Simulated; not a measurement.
# MnH2O2 (P-3m1): energies of magnetic orders, part 4 of 4

Aim: at the geometry relaxed with parallel moments, start MnH2O2 (P-3m1) in several magnetic orders and compare their energies.

DFT PBE, scalar-relativistic, plane waves, PAW. The steps go on from the part before. The runs add the D3(BJ) dispersion term to the functional named.

### 8 No spin polarisation

The input, input.yaml:

```yaml
crystal:
  lattice:
    - [3.3307162636, 0.0, 0.0]
    - [-1.6653581318, 2.884484897, 0.0]
    - [0.0, 0.0, 4.5786482144]
  atoms:
    - { symbol: Mn, position: [0.0, 0.0, 0.0] }
    - { symbol: H, position: [0.3333333333, 0.6666666667, 0.445667671] }
    - { symbol: H, position: [0.6666666667, 0.3333333333, 0.554332329] }
    - { symbol: O, position: [0.3333333333, 0.6666666667, 0.2330164068] }
    - { symbol: O, position: [0.6666666667, 0.3333333333, 0.7669835932] }
basis:
  ecutwfc: 420
  ecutrho_ratio: 4
kpoints:
  mp_grid: { grid: [10, 10, 6] }
hamiltonian:
  xc: pbe
  dispersion: d3bj
scf:
  occupations: { method: gaussian, width: 0.05 }
output:
  forces: true
  stress: true
  eigenvalues: true
```

Launch:

```bash
$ dft run input.yaml --threads 2 --pin off --max-ram 5120MiB --backend cpu --events-out ev --progress --plain --runs-dir out
```

The log of the run, cut to the lines that bear on the results:

```text
Warning: RAYON_NUM_THREADS=2 ignored (pool sized by the plan → 2); use --threads N
[...]
Pseudopotentials: kind: paw
Pseudopotential: Mn, paw, valence charge 15, recommended cutoff 420 eV (normal), Mn.paw
Pseudopotential: H, paw, valence charge 1, recommended cutoff 420 eV (normal), H.paw
Pseudopotential: O, paw, valence charge 6, recommended cutoff 420 eV (normal), O.paw
Functional definition: PBE
[...]
Crystal: 5 atoms, lattice volume = 43.989 Å³
[...]
--- Stress (GPa, compression-positive) ---
      -21.900438      -0.000000       0.000000
        0.000000     -21.900438      -0.000000
        0.000000      -0.000000     -13.080371
  P = ⅓ Tr σ = -18.9604 GPa (-189.604 kbar)
--- Band table (eV; the first three rows and the last of 72) ---
  k-point 0: bands = ["-71.3989", "-40.2243", "-40.2243", "-40.0615", "-13.9354", "-12.7804", "-2.2825", "0.7833", "2.3919", "2.3919", "3.9116", "3.9116", "7.3171", "7.3171", "7.3586", "8.4861", "8.8660", "8.8660", "12.3447", "16.8292"]
[...]
```

Wall time 3.1 s (2 threads of Arm Neoverse N1, shared host); peak memory 0.34 GiB.

Result: volume 8.798 Å³/atom, pressure -18.96 GPa, metallic.

### 9 The orders side by side

Orders of one name are numbered as they were run above.

```tsv
order	above the lowest (meV/atom)	largest moment (μB)	pressure (GPa)	gap on the mesh (eV)	order kept
ferromagnetic	5.6	4.20	0.0	0.58	yes
antiferromagnetic, propagation vector (0, 0, 1/2)	4.9	4.20	0.0	0.92	yes
antiferromagnetic, propagation vector (0, 1/2, 0)	0.0	4.18	-0.5	1.00	yes
antiferromagnetic, propagation vector (0, 1/2, 1/2)	0.1	4.18	-0.5	0.92	yes
no spin polarisation	481.7	0.00	-19.0	0.00	yes
```

The first row is the run of the earlier session that started with parallel moments (-1013.3291 eV/atom). A larger cell is measured against the parallel state in that same cell where that was run, so that mesh errors cancel.

The work goes on in this order: antiferromagnetic, propagation vector (0, 1/2, 0), the lowest.

### 10 Seeking zero pressure in the chosen order

The input, input.yaml:

```yaml
crystal:
  lattice:
    - [-3.3307162636, 0.0, 0.0]
    - [0.0, 0.0, -4.5786482144]
    - [0.0, -5.7689697941, 0.0]
  atoms:
    - { symbol: Mn, position: [0.0, 0.0, 0.0], spin: 4.59 }
    - { symbol: H, position: [0.0, -0.445667671, -0.3333333333] }
    - { symbol: H, position: [-0.5, -0.554332329, -0.1666666667] }
    - { symbol: O, position: [0.0, -0.2330164068, -0.3333333333] }
    - { symbol: O, position: [-0.5, -0.7669835932, -0.1666666667] }
    - { symbol: Mn, position: [0.5, 0.0, 0.5], spin: -4.59 }
    - { symbol: H, position: [0.5, -0.445667671, 0.1666666667] }
    - { symbol: H, position: [0.0, -0.554332329, 0.3333333333] }
    - { symbol: O, position: [0.5, -0.2330164068, 0.1666666667] }
    - { symbol: O, position: [0.0, -0.7669835932, 0.3333333333] }
basis:
  ecutwfc: 420
  ecutrho_ratio: 4
kpoints:
  mp_grid: { grid: [8, 6, 4] }
hamiltonian:
  xc: pbe
  dispersion: d3bj
scf:
  occupations: { method: gaussian, width: 0.05 }
  lower_state_search: "off"
output:
  forces: true
  stress: true
  eigenvalues: true
  populations: true
magnetization:
  spin_polarized: true
relax:
  f_tol: 0.01
  max_steps: 30
  cell: { stress_tol: 0.05 }
checkpoint:
  read: start.run
  write: ck
  compress: false
  write_wavefunctions: false
  write_every: 100000
```

start.run is the folder with the converged state of an earlier run on this cell.

Launch:

```bash
$ dft run input.yaml --threads 2 --pin off --max-ram 5120MiB --backend cpu --events-out ev --progress --plain --runs-dir out
```

The log of the run:

```text
Warning: checkpoint.read: spin seed differs: saved e331a2020a97…, current 969647ff627e…; the loaded state replaces the seed-built initial guess (but the starting_ns of a DFT+U solve that opens without the state's occupation matrices), so the run may converge into the producing seed's basin, or, where the symmetry group that follows from this deck's starting moments and starting_ns does not hold the saved magnetisation, lose that magnetisation at its first build. Where atoms have moved since the state was saved, this difference can also decide whether moments are moved with them. A self-consistent run of this deck without the state starts from its starting moments and, under a DFT+U term, its starting_ns
Warning: RAYON_NUM_THREADS=2 ignored (pool sized by the plan → 2); use --threads N
[... 10 set-up lines as earlier in the session ...]
Crystal: 10 atoms, lattice volume = 87.978 Å³
Basis set: ecut = 420 eV, 1747 PW (Γ), exchange–correlation on 48×64×80 points (8 copies of the dense FFT grid, shifted against one another)
Bands: 44, of which v1, the nominal top of the filled ones, is band 29 counted from 1 (28 counted from 0)
[... 2 set-up lines as earlier in the session ...]
Magnetic group: BNS 10.49 (UNI 56), of the structure as read, at distance tolerance 4.4e-5 Å
k-points: 70 of 192
[... 7 set-up lines as earlier in the session ...]
Initial density: read from a saved state, or passed on in memory by an earlier SCF of this step, an earlier step, the calling program or the single point that the run made first
Starting moments: Σ|m| = 9.18 μB on 2 of 10 sites; this step starts from the density that it was given
[... 2 set-up lines as earlier in the session ...]
the translation (0.5, 0, 0.5) carries every atom to within crystal.symmetry.tolerance of an atom of its element with the starting moment reversed, but both spin channels are solved: the run starts from a saved state that isn't shown to keep it, or this solve from the single point that its walk made first
iter 1 solved again at ethr=1.78e-7 eV; its pass at ethr=3.10e-3 eV (dr2=1.03e-4 eV) is discarded
SCF iter   1: F=—  HF=-10133.346907 eV  |F-HF|=—  |Δ(HF+E_count)|=         —  Δρ=1.66e-6 (↑1.65e-6 ↓1.66e-6)  dr2=8.77e-9  dr2_m=2.71e-10  M=0.000 μB ∫|m|=9.554 μB  β_m=0.30  ethr=1.78e-7  ⟨swp⟩=3.3  Hψ=38723  notcnv=0
eigensolver tolerance schedule: the retry pair's looser diagonalisation over-reported the residual by 11783.78 of it (diagonalisation noise at 2.10 of the residual, at the tolerance the schedule requests for it); recorded, not acted on — ethr = c·dr2/N_el stays at c = 1.0e-1
preconditioner: auto → Resta (q_TF=auto, 2.545 Å⁻¹)  ε∞=4.5  [insulator: Δε(μ)=1.003 eV  Ē_g=13.682 eV  σ=0.050 eV  W_gap=1.00  n_scr=20 (ndim 8)  ℏωp=25.7 eV  f_vac=0.035  D(μ)=0.00/eV (n_scr^D=0)  ε∞_Penn≈4.5]
spin=Collinear: Resta preconditioning applied to the charge; magnetization (m = ρ↑ − ρ↓) channel mixes plain (no charge-response kernel on spin).
SCF iter   2: F=—  HF=-10133.346906 eV  |F-HF|=—  |Δ(HF+E_count)|=   1.56e-6  Δρ=7.49e-7 (↑7.49e-7 ↓7.44e-7)  dr2=1.94e-9  dr2_m=5.24e-11  M=0.000 μB ∫|m|=9.554 μB  β_m=0.42  ethr=1.51e-11  ⟨swp⟩=7.4  Hψ=26043  notcnv=0
SCF iter   3: F=-10133.346906 eV  HF=-10133.346906 eV  |F-HF|=1.27e-10  |Δ(HF+E_count)|=  5.20e-10  Δρ=2.51e-7 (↑2.51e-7 ↓2.46e-7)  dr2=1.57e-10  dr2_m=8.60e-12  M=0.000 μB ∫|m|=9.554 μB  ethr=3.34e-12  ⟨swp⟩=1.0  Hψ=16285  notcnv=0
SCF 1 converged in 3 iterations: F = -10133.346906 eV  dr2 = 1.57e-10
relax step   1: F+E_penalty+E_count = -10133.34690554 eV  Δ(F+E_penalty+E_count) = +0.000e0 eV  max|allowed force component| = 1.452e-2 eV/Å  Δτ_max = 0.0000 Å  P = -0.476 GPa  Ω = 87.978 Å³  (3 SCF iters, dr2 threshold 1.00e-7 eV, accepted)
[... 14 lines left out ...]
relax step   2: F+E_penalty+E_count = -10133.35084520 eV  Δ(F+E_penalty+E_count) = -3.940e-3 eV  max|allowed force component| = 2.088e-2 eV/Å  Δτ_max = 0.0048 Å  P = -0.126 GPa  Ω = 87.522 Å³  energy of the carried Pulay correction = +2.075e-3 eV  (5 SCF iters, dr2 threshold 1.00e-6 eV, accepted)
[... 13 lines left out ...]
relax step   3: F+E_penalty+E_count = -10133.35079045 eV  Δ(F+E_penalty+E_count) = +5.475e-5 eV  max|allowed force component| = 6.578e-3 eV/Å  Δτ_max = 0.0062 Å  P = +0.007 GPa  Ω = 87.566 Å³  energy of the carried Pulay correction = +1.876e-3 eV  (6 SCF iters, dr2 threshold 8.72e-8 eV, accepted)
[... 12 lines left out ...]
relax step   4: F+E_penalty+E_count = -10133.34899677 eV  Δ(F+E_penalty+E_count) = +1.794e-3 eV  max|allowed force component| = 6.584e-3 eV/Å  Δτ_max = 0.0000 Å  P = -0.021 GPa  Ω = 87.566 Å³  stress off target by 8.29e-2 GPa  SCF on the basis re-selected at this cell (its energy is not comparable with the rows above)  (6 SCF iters)
[... 15 lines left out ...]
relax step   5: F+E_penalty+E_count = -10133.34951171 eV  Δ(F+E_penalty+E_count) = -5.149e-4 eV  max|allowed force component| = 1.174e-3 eV/Å  Δτ_max = 0.0029 Å  P = +0.002 GPa  Ω = 87.451 Å³  energy of the carried Pulay correction = +4.634e-4 eV  (6 SCF iters, dr2 threshold 1.72e-8 eV, accepted)
[... 10 lines left out ...]
relax step   6: F+E_penalty+E_count = -10133.34906534 eV  Δ(F+E_penalty+E_count) = +4.464e-4 eV  max|allowed force component| = 1.192e-3 eV/Å  Δτ_max = 0.0000 Å  P = -0.002 GPa  Ω = 87.451 Å³  stress off target by 1.58e-2 GPa  SCF on the basis re-selected at this cell (its energy is not comparable with the rows above)  (5 SCF iters)
basis re-selected at this cell: Δ(F+E_penalty+E_count) = +4.464e-4 eV, ΔP = -0.004 GPa vs the last step (what re-selecting the basis moved, of the pressure what is left beyond the Pulay correction that the steps carried, after the strain that the cell walked since its last selection, with what the two solves' SCF thresholds leave and, on support functions, any second-order correction that the steps lacked; it is no measure of the basis error at this ecutwfc). This SCF's stress stands 1.58e-2 GPa from its target on what of the cell is left free (relax.cell.stress_tol is 5.00e-2 GPa) and its largest allowed force component is 1.19e-3 eV/Å (relax.f_tol is 1.00e-2 eV/Å): within both
SCF converged after 5 iterations
Magnetization: 0.0000 μB (29.0000 up, 29.0000 down)
Absolute magnetization: 9.5489 μB (∫|ρ↑−ρ↓|, with the PAW one-centre terms)
Spin contamination: 4.9531 ħ² per cell (⟨S²⟩ above its minimum at these occupations)
Per-site moments (μB) at R_I (Å): [(4.169897446428054, 0.9051928268737188), (-0.0011945868265887554, 0.40168374764146136), (0.0011945900009567882, 0.40168374878360735), (-0.013332857962195677, 0.40168374764146136), (0.013332857101978091, 0.40168374878360735), (-4.169897449843227, 0.9051928287125551), (0.0011945900009567786, 0.4016837487836072), (-0.0011945868265886964, 0.4016837476414613), (0.013332857101978034, 0.4016837487836072), (-0.013332857962195677, 0.4016837476414613)]
Free energy (F): -10133.349065 eV
Harris-Foulkes:  -10133.349065 eV  (|F-HF|=1.11e-10)
Internal energy: -10133.349065 eV  (E = F + TS)
E sigma→0 (E₀):  -10133.349065 eV
Fermi energy:    8.109144 eV
--- Per-component energies (eV) ---
  E_band       = -754.836159
  E_kinetic    = 1354.878860
  E_local      = -6755.948316  (includes V_loc(G=0)·N_el)
  E_nonlocal   = 710.698145
  E_hartree    = 2704.782947
  E_xc         = -550.734241
  E_vxc        = -703.570813  (∫ρ·V_xc dr)
  E_paw        = -3253.273759  (= ΣΔE_a)
  E_vpaw       = -770.464446  (= ΣTr[D̂ρ^β])
  E_aug_tail   = 0.004737  (compensation charges beyond the density's cutoff)
  E_ewald      = -4342.391770
  E_disp       = -1.365669  (pairwise vdW)
  E_smearing   = -0.000000  (= −TS)
  E_closure    = 0.000000  (closes the sum)
  Σ components = -10133.349065   (vs F -10133.349065, Δ=0.00e0)
--- Forces (eV/Å), atoms counted from 1 ---
  atom   1  Mn     0.00000000     0.00000000     0.00000000
  atom   2  H      0.00000000     0.00016222     0.00029534
  atom   3  H      0.00000000    -0.00016215    -0.00029523
  atom   4  O      0.00000000     0.00119157    -0.00029710
  atom   5  O      0.00000000    -0.00119159     0.00029689
  atom   6  Mn     0.00000000     0.00000000     0.00000000
  atom   7  H      0.00000000     0.00016215     0.00029523
  atom   8  H      0.00000000    -0.00016222    -0.00029534
  atom   9  O      0.00000000     0.00119159    -0.00029689
  atom  10  O      0.00000000    -0.00119157     0.00029710
  max |Σ_I F_I| component: 0.00e0 eV/Å
--- Stress (GPa, compression-positive) ---
        0.005014      -0.000000       0.000000
       -0.000000       0.001467       0.007860
        0.000000       0.007860      -0.012172
  P = ⅓ Tr σ = -0.0019 GPa (-0.019 kbar)
--- Band table (eV; the first three rows and the last of 140) ---
  k-point 0 ↑: bands = ["-73.4135", "-68.4594", "-42.2176", "-42.1708", "-42.1537", "-37.3795", "-37.3037", "-37.2927", "-13.4236", "-12.7331", "-12.4735", "-12.2113", "-1.9355", "-0.4889", "-0.0562", "1.2979", "1.4029", "2.5407", "2.7291", "2.8193", "3.2468", "3.4270", "4.4491", "4.4703", "5.3652", "5.7614", "5.8086", "7.2148", "7.5503", "8.6114", "9.4357", "10.0106", "10.1554", "11.0642", "11.2342", "12.4688", "12.7732", "14.5454", "15.3697", "17.1016", "18.0925", "18.5011", "19.1777", "20.4304"]
[... 3 lines left out ...]
--- Relaxed structure (4 steps of the walk, 4 accepted, 2 SCFs on fresh bases) ---
  F+E_penalty+E_count = -10133.34906534 eV   max|allowed force component| = 1.192e-3 eV/Å   (the final SCF, on the basis selected at the relaxed cell)
  cell:  # Å, volume = 87.4512 Å³
    - [-3.3246478602498075, 2.0192112892884222e-33, 5.624945734446318e-33]
    - [7.73246524316144e-33, -0.007402840793489198, -4.591316216795261]
    - [3.497376544233182e-33, -5.729066667478142, -0.009327374134980772]
  atoms:
    - { symbol: Mn, position: [-4.813676506777026e-34, -9.471810208748101e-21, 1.1276212681102948e-20] }
    - { symbol: H, position: [-3.606050509382031e-35, -0.4457105410231372, -0.3333739549426337] }
    - { symbol: H, position: [-0.5, -0.5542894597846433, -0.16662604203127876] }
    - { symbol: O, position: [5.204887247913868e-34, -0.23361854920467875, -0.3336548612591192] }
    - { symbol: O, position: [-0.5, -0.7663814522012147, -0.1663451382117412] }
    - { symbol: Mn, position: [0.5, 2.168404344971009e-19, 0.5] }
    - { symbol: H, position: [0.5, -0.4457105402153568, 0.16662604203127876] }
    - { symbol: H, position: [1.4673452068038817e-33, -0.5542894589768628, 0.3333739549426337] }
    - { symbol: O, position: [0.5, -0.23361854779878544, 0.1663451382117412] }
    - { symbol: O, position: [1.0625821305237316e-33, -0.7663814507953213, 0.3336548612591192] }
--- Löwdin populations: 10 sites ---
  site symbol       q [e]    m [muB]
     0     Mn     13.7343     4.6466
     1      H      0.6437     0.0019
     2      H      0.6437    -0.0019
     3      O      6.8930    -0.0414
     4      O      6.8930     0.0414
     5     Mn     13.7343    -4.6466
     6      H      0.6437    -0.0019
     7      H      0.6437     0.0019
     8      O      6.8930     0.0414
     9      O      6.8930    -0.0414
  spilling = 0.006629 (of n_electrons = 58.000000)
```

Run time: 2.6 min. Hardware: 2 threads of Arm Neoverse N1, shared host; peak memory 0.66 GiB.

Relaxation path:

```tsv
step	energy from step 1 (meV/atom)	largest force component (eV/Å)	pressure (GPa)	volume (Å³/atom)
1	0.0	0.015	-0.48	8.798
2	-0.4	0.021	-0.13	8.752
3	-0.4	0.007	0.01	8.757
4	-0.2	0.007	-0.02	8.757
5	-0.3	0.001	0.00	8.745
6	-0.2	0.001	0.00	8.745
```

Step 1 is the start. Step 4 repeats a cell on a basis chosen anew, so the energy can jump there without a move. 

This gives: volume 8.745 Å³/atom, pressure 0.00 GPa, gap on the mesh 1.00 eV, moments in the atoms' spheres Mn 4.17, -4.17 μB.

### 11 Outcome

The summary covers parts 1 to 4.

| quantity | value |
| --- | --- |
| orders tried | 5 |
| lowest | antiferromagnetic, propagation vector (0, 1/2, 0) |
| largest moment there | 4.18 μB |
| next above it | antiferromagnetic, propagation vector (0, 1/2, 1/2), 0.1 meV/atom |
| volume in the chosen order | 8.75 Å³/atom at 0.00 GPa |

**Reading.** Of the orders that kept their pattern, the lowest is: antiferromagnetic, propagation vector (0, 1/2, 0). The next lies 0.1 meV/atom higher, too close to settle here. Under stress at this geometry, and so lower once relaxed: no spin polarisation (-19.0 GPa). Only these orders were tried, at zero temperature; the one found in experiment may not be among them.
